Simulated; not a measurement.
# ZrNbCN (R3m): equation of state

Aim: energy against volume of ZrNbCN in PBEsol, for its equilibrium volume and stiffness.

All numbers are computed with an electronic-structure code; they aren't measurements. Logs are shortened: lines on timing, memory, paths and dates and some standing lists are left out, and cuts for length are marked.

## (1) Starting point

The structure is trigonal, space group R3m (No. 160). Conventional cell: a = 3.228 Å, b = 3.228 Å, c = 15.907 Å, α = 90.00°, β = 90.00°, γ = 120.00°. Nb (site symmetry 3m) has 3 C at 2.23 Å and 3 N at 2.29 Å as nearest neighbours. Around Zr (site symmetry 3m) lie 3 C at 2.30 Å and 3 N at 2.33 Å. N (site symmetry 3m) is surrounded by 3 Nb at 2.29 Å and 3 Zr at 2.33 Å. C (site symmetry 3m) is surrounded by 3 Nb at 2.23 Å and 3 Zr at 2.30 Å.

The cell comes from a database or a generator and needn't be the stable form of this composition.

## (2) Single point, PBEsol, 11.24 Å³/atom (volume scaled by 0.94)

input.yaml reads:

```yaml
crystal:
  lattice:
    - [1.5810627328, 0.9128269944, 5.1941660677]
    - [-1.5810627328, 0.9128269944, 5.1941660677]
    - [0.0, -1.8256539888, 5.1941660677]
  atoms:
    - { symbol: Nb, position: [0.253222, 0.253222, 0.253222] }
    - { symbol: Zr, position: [0.747649, 0.747649, 0.747649] }
    - { symbol: "N", position: [0.502405, 0.502405, 0.502405] }
    - { symbol: C, position: [0.996724, 0.996724, 0.996724] }
hamiltonian:
  xc: pbesol
  pseudopotentials: { kind: paw }
kpoints:
  mp_grid: { grid: [10, 10, 10] }
scf:
  occupations: { method: fermi_dirac, width: 0.05 }
output:
  forces: true
  stress: true
  eigenvalues: true
  write_density: true
  write_potential: true
  elf: true
  volumetric_format: npy
```

Potentials or basis: built-in PAW.

Launch:

```console
> dft run input.yaml --threads 2 --pin off --max-ram 5632MiB --backend cpu --events-out ev --progress --plain --runs-dir out
```

Standard output:

```text
Warning: RAYON_NUM_THREADS=2 ignored (pool sized by the plan → 2); use --threads N
basis.fft_grid_basis auto: the FFT boxes are laid along the combinations [[1, -1, 0], [0, 1, 0], [0, -1, 1]] of the cell's own vectors, 3.162, 5.506 and 3.162 Å long. The dense box has 24×40×24 points. Along the cell's own vectors, as sized, it would have 40×40×40, 2.78 times as many. Of the 6 symmetry operations that the crystal satisfies within crystal.symmetry.tolerance (time reversal apart; of a slab, those that keep its plane) the dense box along the cell's own vectors carries 6, and the one as laid loses 4 of those. basis.fft_grid_basis: typed keeps the cell's own vectors: state it where this run's energies or levels are differenced outside the engine with another run's, or held beside a run that keeps those vectors. Those combinations have planes normal to reciprocal vector 3, as the cell's own vectors have. Each planar average written beside output.write_density, output.write_potential has a row for each plane of the box: 24. The volumetric files lie along those combinations, not along the cell's own vectors: a cube or XSF file states them, and fields.json those of NumPy files.
Engine: dft, aarch64-unknown-linux-gnu
Pseudopotentials: kind: paw
Pseudopotential: Nb, paw, valence charge 13, recommended cutoff 420 eV (normal), Nb.paw
Pseudopotential: Zr, paw, valence charge 12, recommended cutoff 420 eV (normal), Zr.paw
Pseudopotential: N, paw, valence charge 5, recommended cutoff 420 eV (normal), N.paw
Pseudopotential: C, paw, valence charge 4, recommended cutoff 420 eV (normal), C.paw
Functional definition: PBEsol
  exchange = pbesol_x
  correlation = pbesol_c
Crystal: 4 atoms, lattice volume = 44.978 Å³
Basis set: ecut = 420 eV, 869 PW (Γ), FFT grids on a1−a2, a2, −a2+a3, exchange–correlation on 48×80×48 points (8 copies of the dense FFT grid, shifted against one another)
Bands: 21, of which v1, the nominal top of the filled ones, is band 17 counted from 1 (16 counted from 0)
Symmetry: 6 space group operations
Space group: R3m (ITA 160), of the structure as read, at distance tolerance 3.6e-5 Å
k-points: 116 of 1000 (time reversal used)
Non-local potential: Nb, projectors of the file, l = 0: 3, l = 1: 2, l = 2: 2, l = 3: 1
Non-local potential: Zr, projectors of the file, l = 0: 3, l = 1: 2, l = 2: 2, l = 3: 2
Non-local potential: N, projectors of the file, l = 0: 2, l = 1: 2, l = 2: 1
Non-local potential: C, projectors of the file, l = 0: 2, l = 1: 2, l = 2: 1
PAW form: soft (Blöchl's): semilocal exchange-correlation on the pseudo side does not see the compensation charge
PAW frozen core: Nb, regenerated for the run's functional, and the local potential with it (the file was generated under x = pbe(κ = 0.804, μ = 0.2195149727645171), c = pbe(β = 0.06672455060314922))
PAW frozen core: Zr, regenerated for the run's functional, and the local potential with it (the file was generated under x = pbe(κ = 0.804, μ = 0.2195149727645171), c = pbe(β = 0.06672455060314922))
PAW frozen core: N, regenerated for the run's functional, and the local potential with it (the file was generated under x = pbe(κ = 0.804, μ = 0.2195149727645171), c = pbe(β = 0.06672455060314922))
PAW frozen core: C, regenerated for the run's functional, and the local potential with it (the file was generated under x = pbe(κ = 0.804, μ = 0.2195149727645171), c = pbe(β = 0.06672455060314922))
PAW one-centre angular grid: Nb, 590 points (default); XC on 64 Gauss nodes
PAW one-centre angular grid: Zr, 590 points (default); XC on 64 Gauss nodes
PAW one-centre angular grid: N, 110 points (default); XC on 64 Gauss nodes
PAW one-centre angular grid: C, 110 points (default); XC on 64 Gauss nodes
Initial density: superposition of atomic densities (neutral atoms: chi_scale 0, normalization atom), corrected by the library's trained network
Initial wavefunctions: pseudopotential atomic-orbital guess
Functional: x = pbesol(κ = 0.804, μ = 0.12345679012345678), c = pbesol(β = 0.046)
SCF iter   1: F=—  HF=-9254.081795 eV  |F-HF|=—  |Δ(HF+E_count)|=         —  Δρ=1.19e-2  dr2=9.04e-2  ethr=1.77e-3  ⟨swp⟩=5.6  Hψ=11070  notcnv=0
preconditioner: auto → Kerker (q_TF=auto, 2.604 Å⁻¹)  [metal: Δε(μ)=0.027 eV  Ē_g=8.203 eV  σ=0.050 eV  W_gap=0.14  n_scr=16 (ndim 8)  ℏωp=23.5 eV  f_vac=0.000  D(μ)=1.08/eV (n_scr^D=2)]
SCF iter   2: F=—  HF=-9254.064682 eV  |F-HF|=—  |Δ(HF+E_count)|=   1.71e-2  Δρ=2.95e-3  dr2=8.02e-3  ethr=2.66e-4  ⟨swp⟩=2.0  Hψ=3897  notcnv=0
SCF iter   3: F=—  HF=-9254.063428 eV  |F-HF|=—  |Δ(HF+E_count)|=   1.25e-3  Δρ=1.69e-3  dr2=3.44e-3  ethr=2.36e-5  ⟨swp⟩=1.4  Hψ=2650  notcnv=0
SCF iter   4: F=—  HF=-9254.062568 eV  |F-HF|=—  |Δ(HF+E_count)|=   8.60e-4  Δρ=4.58e-4  dr2=2.28e-4  ethr=1.01e-5  ⟨swp⟩=2.1  Hψ=3207  notcnv=0
SCF iter   5: F=—  HF=-9254.062507 eV  |F-HF|=—  |Δ(HF+E_count)|=   6.16e-5  Δρ=1.45e-4  dr2=1.09e-5  ethr=6.72e-7  ⟨swp⟩=2.0  Hψ=3288  notcnv=0
SCF iter   6: F=—  HF=-9254.062505 eV  |F-HF|=—  |Δ(HF+E_count)|=   1.77e-6  Δρ=4.85e-5  dr2=1.65e-6  ethr=3.20e-8  ⟨swp⟩=2.0  Hψ=3384  notcnv=0
SCF iter   7: F=-9254.062505 eV  HF=-9254.062505 eV  |F-HF|=1.24e-8  |Δ(HF+E_count)|=   2.67e-7  Δρ=1.03e-5  dr2=4.52e-8  ethr=2.94e-10  ⟨swp⟩=6.9  Hψ=15770  notcnv=0
SCF 1 converged in 7 iterations: F = -9254.062505 eV  dr2 = 4.52e-8
SCF converged after 7 iterations
Free energy (F): -9254.062505 eV
Harris-Foulkes:  -9254.062505 eV  (|F-HF|=1.24e-8)
Internal energy: -9254.053625 eV  (E = F + TS)
E sigma→0 (E₀):  -9254.058065 eV
Entropy (-TS):   -0.008880 eV (-2.220 meV/atom)
Fermi energy:    18.533548 eV
--- Per-component energies (eV) ---
  E_band       = -41.764441
  E_kinetic    = 956.144306
  E_local      = -1296.422869  (includes V_loc(G=0)·N_el)
  E_nonlocal   = 271.036737
  E_hartree    = 393.384486
  E_xc         = -447.622354
  E_vxc        = -545.437968  (∫ρ·V_xc dr)
  E_paw        = -6133.885402  (= ΣΔE_a)
  E_vpaw       = -213.851738  (= ΣTr[D̂ρ^β])
  E_aug_tail   = 0.000119  (compensation charges beyond the density's cutoff)
  E_ewald      = -2997.092278
  E_core_change = 0.403629  (= ΣΔE_core)
  E_smearing   = -0.008880  (= −TS)
  E_closure    = 0.000000  (closes the sum)
  Σ components = -9254.062505   (vs F -9254.062505, Δ=0.00e0)
--- Forces (eV/Å), atoms counted from 1 ---
  atom   1  Nb     0.00000000     0.00000000    -0.41020722
  atom   2  Zr     0.00000000    -0.00000000     0.31243046
  atom   3  N     -0.00000000    -0.00000000     0.05519870
  atom   4  C      0.00000000    -0.00000000     0.04242773
  max |Σ_I F_I| component: 1.50e-4 eV/Å
--- Stress (GPa, compression-positive) ---
        6.079628       0.000000       0.000000
        0.000000       6.079628       0.000000
        0.000000       0.000000       6.723626
  P = ⅓ Tr σ = 6.2943 GPa (62.943 kbar)
--- Band table (eV; the first three rows and the last of 116) ---
  k-point 0: bands = ["-37.0957", "-30.2711", "-13.3759", "-12.9627", "-12.9627", "-8.6103", "-7.9713", "-7.9713", "2.8417", "7.7798", "10.9059", "13.0697", "13.0697", "16.9532", "17.0967", "17.0967", "17.7195", "17.7195", "17.7925", "19.7118", "19.7118"]
  k-point 1: bands = ["-37.0887", "-30.2590", "-13.3586", "-13.0291", "-12.9770", "-8.5956", "-8.0825", "-7.9939", "2.9707", "7.6527", "11.1775", "13.1849", "13.2698", "15.7832", "16.3705", "16.4587", "17.6386", "18.3975", "18.4801", "20.0611", "20.6266"]
  k-point 2: bands = ["-37.0703", "-30.2273", "-13.3134", "-13.1992", "-13.0144", "-8.5568", "-8.3620", "-8.0526", "3.2526", "7.4956", "11.7966", "13.4639", "13.4792", "14.2975", "15.4750", "15.7559", "17.4774", "19.2804", "19.4819", "20.3682", "20.8485"]
  k-point 115: bands = ["-37.0953", "-30.2727", "-13.3293", "-12.9625", "-12.9625", "-8.7130", "-7.9724", "-7.9724", "3.2462", "6.9288", "13.2637", "13.6771", "13.8434", "13.8434", "14.9811", "14.9811", "18.6029", "18.6029", "19.0837", "19.7814", "20.1906"]
```

Wall time 6.1 s (2 threads of Arm Neoverse V2, shared host); peak memory 0.44 GiB.

What came out:

* Free energy: -9254.0625 eV
* Pressure: 6.3 GPa
* Largest force: 0.410 eV/Å
* Band gap on the k mesh: none (metal or under the smearing width)

Caveat: the pressure holds a Pulay correction of +0.3 GPa for the finite cutoff; the PAW data sets come from PBE, with cores solved anew for the run's functional, which leaves a small shift of forces and pressure.

## (3) Single point, PBEsol, 11.48 Å³/atom (volume scaled by 0.96)

input.yaml: that of step 2 with these lines changed.

```diff
@@ -2,5 +2,5 @@
   lattice:
-    - [1.5810627328, 0.9128269944, 5.1941660677]
-    - [-1.5810627328, 0.9128269944, 5.1941660677]
-    - [0.0, -1.8256539888, 5.1941660677]
+    - [1.5921973442, 0.9192555653, 5.2307459071]
+    - [-1.5921973442, 0.9192555653, 5.2307459071]
+    - [0.0, -1.8385111306, 5.2307459071]
   atoms:
@@ -21,5 +21 @@
   eigenvalues: true
-  write_density: true
-  write_potential: true
-  elf: true
-  volumetric_format: npy
```

Potentials or basis: built-in PAW.

Launch:

```console
> dft run input.yaml --threads 2 --pin off --max-ram 5632MiB --backend cpu --events-out ev --progress --plain --runs-dir out
```

Run time: 5.6 s. Hardware: 2 threads of Arm Neoverse V2, shared host; peak memory 0.44 GiB.

Results (log left out):

| Item | Value |
| --- | --- |
| Free energy | -9254.0809 eV |
| Pressure | 0.0 GPa |
| Largest force | 0.309 eV/Å |
| Band gap on the k mesh | none (metal or under the smearing width) |

Caveat: the pressure holds a Pulay correction of +0.3 GPa for the finite cutoff; the PAW data sets come from PBE, with cores solved anew for the run's functional, which leaves a small shift of forces and pressure.

## (4) Single point, PBEsol, 11.72 Å³/atom (volume scaled by 0.98)

input.yaml: that of step 3 with these lines changed.

```diff
@@ -2,5 +2,5 @@
   lattice:
-    - [1.5921973442, 0.9192555653, 5.2307459071]
-    - [-1.5921973442, 0.9192555653, 5.2307459071]
-    - [0.0, -1.8385111306, 5.2307459071]
+    - [1.6031783626, 0.9255954592, 5.2668211568]
+    - [-1.6031783626, 0.9255954592, 5.2668211568]
+    - [0.0, -1.8511909184, 5.2668211568]
   atoms:
```

Launch:

```console
> dft run input.yaml --threads 2 --pin off --max-ram 5632MiB --backend cpu --events-out ev --progress --plain --runs-dir out
```

Wall time 4.4 s (2 threads of Arm Neoverse V2, shared host); peak memory 0.44 GiB.

The run converged. Its results:

```yaml
Free_energy: -9254.0635 eV
Pressure: -5.7 GPa
Largest_force: 0.215 eV/Å
Band_gap_on_the_k_mesh: none (metal or under the smearing width)
```

Caveat: the pressure holds a Pulay correction of +0.3 GPa for the finite cutoff; the PAW data sets come from PBE, with cores solved anew for the run's functional, which leaves a small shift of forces and pressure.

## (5) Single point, PBEsol, 11.96 Å³/atom

input.yaml: that of step 4 with these lines changed.

```diff
@@ -2,5 +2,5 @@
   lattice:
-    - [1.6031783626, 0.9255954592, 5.2668211568]
-    - [-1.6031783626, 0.9255954592, 5.2668211568]
-    - [0.0, -1.8511909184, 5.2668211568]
+    - [1.6140109774, 0.9318496723, 5.3024088658]
+    - [-1.6140109774, 0.9318496723, 5.3024088658]
+    - [0.0, -1.8636993446, 5.3024088658]
   atoms:
```

Potentials or basis: built-in PAW.

Launch:

```console
> dft run input.yaml --threads 2 --pin off --max-ram 5632MiB --backend cpu --events-out ev --progress --plain --runs-dir out
```

Standard output:

```text
Warning: RAYON_NUM_THREADS=2 ignored (pool sized by the plan → 2); use --threads N
basis.fft_grid_basis auto: the FFT boxes are laid along the combinations [[1, 0, -1], [0, 1, -1], [0, 0, 1]] of the cell's own vectors, 3.228, 3.228 and 5.620 Å long. The dense box has 24×24×40 points. Along the cell's own vectors, as sized, it would have 40×40×40, 2.78 times as many. Of the 6 symmetry operations that the crystal satisfies within crystal.symmetry.tolerance (time reversal apart; of a slab, those that keep its plane) the dense box along the cell's own vectors carries 6, and the one as laid loses 4 of those. basis.fft_grid_basis: typed keeps the cell's own vectors: state it where this run's energies or levels are differenced outside the engine with another run's, or held beside a run that keeps those vectors.
[... 9 set-up lines as earlier in the session ...]
Crystal: 4 atoms, lattice volume = 47.849 Å³
Basis set: ecut = 420 eV, 923 PW (Γ), FFT grids on a1−a3, a2−a3, a3, exchange–correlation on 48×48×80 points (8 copies of the dense FFT grid, shifted against one another)
Bands: 21, of which v1, the nominal top of the filled ones, is band 17 counted from 1 (16 counted from 0)
[... 2 set-up lines as earlier in the session ...]
k-points: 116 of 1000 (time reversal used)
[... 35 lines left out ...]
  E_kinetic    = 946.423845
  E_local      = -1370.619857  (includes V_loc(G=0)·N_el)
  E_nonlocal   = 270.427322
  E_hartree    = 413.027571
  E_xc         = -444.545445
  E_vxc        = -541.376773  (∫ρ·V_xc dr)
  E_paw        = -6133.211550  (= ΣΔE_a)
  E_vpaw       = -212.993575  (= ΣTr[D̂ρ^β])
  E_aug_tail   = 0.000124  (compensation charges beyond the density's cutoff)
  E_ewald      = -2935.909962
  E_core_change = 0.403629  (= ΣΔE_core)
  E_smearing   = -0.009570  (= −TS)
  E_closure    = -0.000000  (closes the sum)
  Σ components = -9254.013892   (vs F -9254.013892, Δ=0.00e0)
--- Forces (eV/Å), atoms counted from 1 ---
  atom   1  Nb     0.00000000     0.00000000    -0.12582748
  atom   2  Zr    -0.00000000     0.00000000     0.10679567
  atom   3  N      0.00000000    -0.00000000     0.01411796
  atom   4  C      0.00000000     0.00000000     0.00478664
  max |Σ_I F_I| component: 1.27e-4 eV/Å
--- Stress (GPa, compression-positive) ---
      -10.906820       0.000000       0.000000
       -0.000000     -10.906820       0.000000
       -0.000000       0.000000     -10.557138
  P = ⅓ Tr σ = -10.7903 GPa (-107.903 kbar)
--- Band table (eV; the first three rows and the last of 116) ---
  k-point 0: bands = ["-38.4369", "-31.6922", "-14.6327", "-14.3218", "-14.3218", "-9.9581", "-9.4334", "-9.4334", "1.8874", "6.5642", "10.0192", "12.1655", "12.1655", "15.8076", "15.9471", "15.9471", "16.5586", "16.5586", "16.6294", "18.3871", "18.3871"]
  k-point 1: bands = ["-38.4317", "-31.6830", "-14.6198", "-14.3741", "-14.3332", "-9.9453", "-9.5215", "-9.4517", "1.9981", "6.4782", "10.2708", "12.2691", "12.3177", "14.7014", "15.2613", "15.3472", "16.4868", "17.1856", "17.2613", "18.7100", "19.2268"]
  k-point 2: bands = ["-38.4179", "-31.6588", "-14.5863", "-14.5085", "-14.3631", "-9.9118", "-9.7448", "-9.4991", "2.2460", "6.3850", "10.8521", "12.4674", "12.5190", "13.2672", "14.4073", "14.6774", "16.3381", "17.9928", "18.1788", "19.0049", "19.4368"]
  k-point 115: bands = ["-38.4367", "-31.6932", "-14.6029", "-14.3216", "-14.3216", "-10.0252", "-9.4341", "-9.4341", "2.2130", "5.8439", "12.2535", "12.6374", "12.8908", "12.8908", "13.9640", "13.9640", "17.3601", "17.3601", "17.8056", "18.4781", "18.8687"]
```

Wall time 4.5 s (2 threads of Arm Neoverse V2, shared host); peak memory 0.44 GiB.

What came out:

| Property | Result |
| --- | --- |
| Free energy | -9254.0139 eV |
| Pressure | -10.8 GPa |
| Largest force | 0.126 eV/Å |
| Band gap on the k mesh | none (metal or under the smearing width) |

Caveat: the pressure holds a Pulay correction of +0.3 GPa for the finite cutoff; the PAW data sets come from PBE, with cores solved anew for the run's functional, which leaves a small shift of forces and pressure.

## (6) Single point, PBEsol, 12.20 Å³/atom (volume scaled by 1.02)

input.yaml: that of step 5 with these lines changed.

```diff
@@ -2,5 +2,5 @@
   lattice:
-    - [1.6140109774, 0.9318496723, 5.3024088658]
-    - [-1.6140109774, 0.9318496723, 5.3024088658]
-    - [0.0, -1.8636993446, 5.3024088658]
+    - [1.6247001033, 0.938021042, 5.3375251797]
+    - [-1.6247001033, 0.938021042, 5.3375251797]
+    - [0.0, -1.8760420841, 5.3375251797]
   atoms:
```

Potentials or basis: built-in PAW.

Launch:

```console
> dft run input.yaml --threads 2 --pin off --max-ram 5632MiB --backend cpu --events-out ev --progress --plain --runs-dir out
```

It took 4.6 s on 2 threads of Arm Neoverse V2, shared host; peak memory 0.44 GiB.

The run converged. Its results:

- Free energy: -9253.9356 eV
- Pressure: -15.3 GPa
- Largest force: 0.046 eV/Å
- Band gap on the k mesh: none (metal or under the smearing width)

Caveat: the PAW data sets come from PBE, with cores solved anew for the run's functional, which leaves a small shift of forces and pressure.

## (7) Single point, PBEsol, 12.44 Å³/atom (volume scaled by 1.04)

input.yaml: that of step 6 with these lines changed.

```diff
@@ -2,5 +2,5 @@
   lattice:
-    - [1.6247001033, 0.938021042, 5.3375251797]
-    - [-1.6247001033, 0.938021042, 5.3375251797]
-    - [0.0, -1.8760420841, 5.3375251797]
+    - [1.6352503996, 0.9441122584, 5.3721854053]
+    - [-1.6352503996, 0.9441122584, 5.3721854053]
+    - [0.0, -1.8882245169, 5.3721854053]
   atoms:
```

Launch:

```console
> dft run input.yaml --threads 2 --pin off --max-ram 5632MiB --backend cpu --events-out ev --progress --plain --runs-dir out
```

Wall time 4.7 s (2 threads of Arm Neoverse V2, shared host); peak memory 0.44 GiB.

The run converged. Its results:

```yaml
Free_energy: -9253.8315 eV
Pressure: -19.4 GPa
Largest_force: 0.036 eV/Å
Band_gap_on_the_k_mesh: none (metal or under the smearing width)
```

Caveat: the PAW data sets come from PBE, with cores solved anew for the run's functional, which leaves a small shift of forces and pressure.

## (8) Single point, PBEsol, 12.68 Å³/atom (volume scaled by 1.06)

input.yaml: that of step 7 with these lines changed.

```diff
@@ -2,5 +2,5 @@
   lattice:
-    - [1.6352503996, 0.9441122584, 5.3721854053]
-    - [-1.6352503996, 0.9441122584, 5.3721854053]
-    - [0.0, -1.8882245169, 5.3721854053]
+    - [1.6456662881, 0.9501258744, 5.4064040693]
+    - [-1.6456662881, 0.9501258744, 5.4064040693]
+    - [0.0, -1.9002517489, 5.4064040693]
   atoms:
@@ -21 +21,5 @@
   eigenvalues: true
+  write_density: true
+  write_potential: true
+  elf: true
+  volumetric_format: npy
```

Launch:

```console
> dft run input.yaml --threads 2 --pin off --max-ram 5632MiB --backend cpu --events-out ev --progress --plain --runs-dir out
```

It took 7.2 s on 2 threads of Arm Neoverse V2, shared host; peak memory 0.45 GiB.

The run converged. Its results:

- Free energy: -9253.7043 eV
- Pressure: -23.1 GPa
- Largest force: 0.109 eV/Å
- Band gap on the k mesh: none (metal or under the smearing width)

Caveat: the PAW data sets come from PBE, with cores solved anew for the run's functional, which leaves a small shift of forces and pressure.

## (9) Equation of state, PBEsol

Potentials or basis: built-in PAW.

This step only gathers the single runs of the series.

What came out:

* Equilibrium volume: 11.48 Å³/atom
* Bulk modulus at fixed shape and positions: 288 GPa
* Pressure derivative of the bulk modulus: 4.3

Energy against volume, from the lowest point:
| volume (Å³/atom) | energy (meV/atom) |
| --- | --- |
| 11.245 | 4.59 |
| 11.484 | 0.00 |
| 11.723 | 4.35 |
| 11.962 | 16.74 |
| 12.202 | 36.32 |
| 12.441 | 62.33 |
| 12.680 | 94.14 |

Caveat: the cell was scaled at fixed shape and fractional positions, which overstates the stiffness of a crystal with free parameters, most of all of layers and chains.
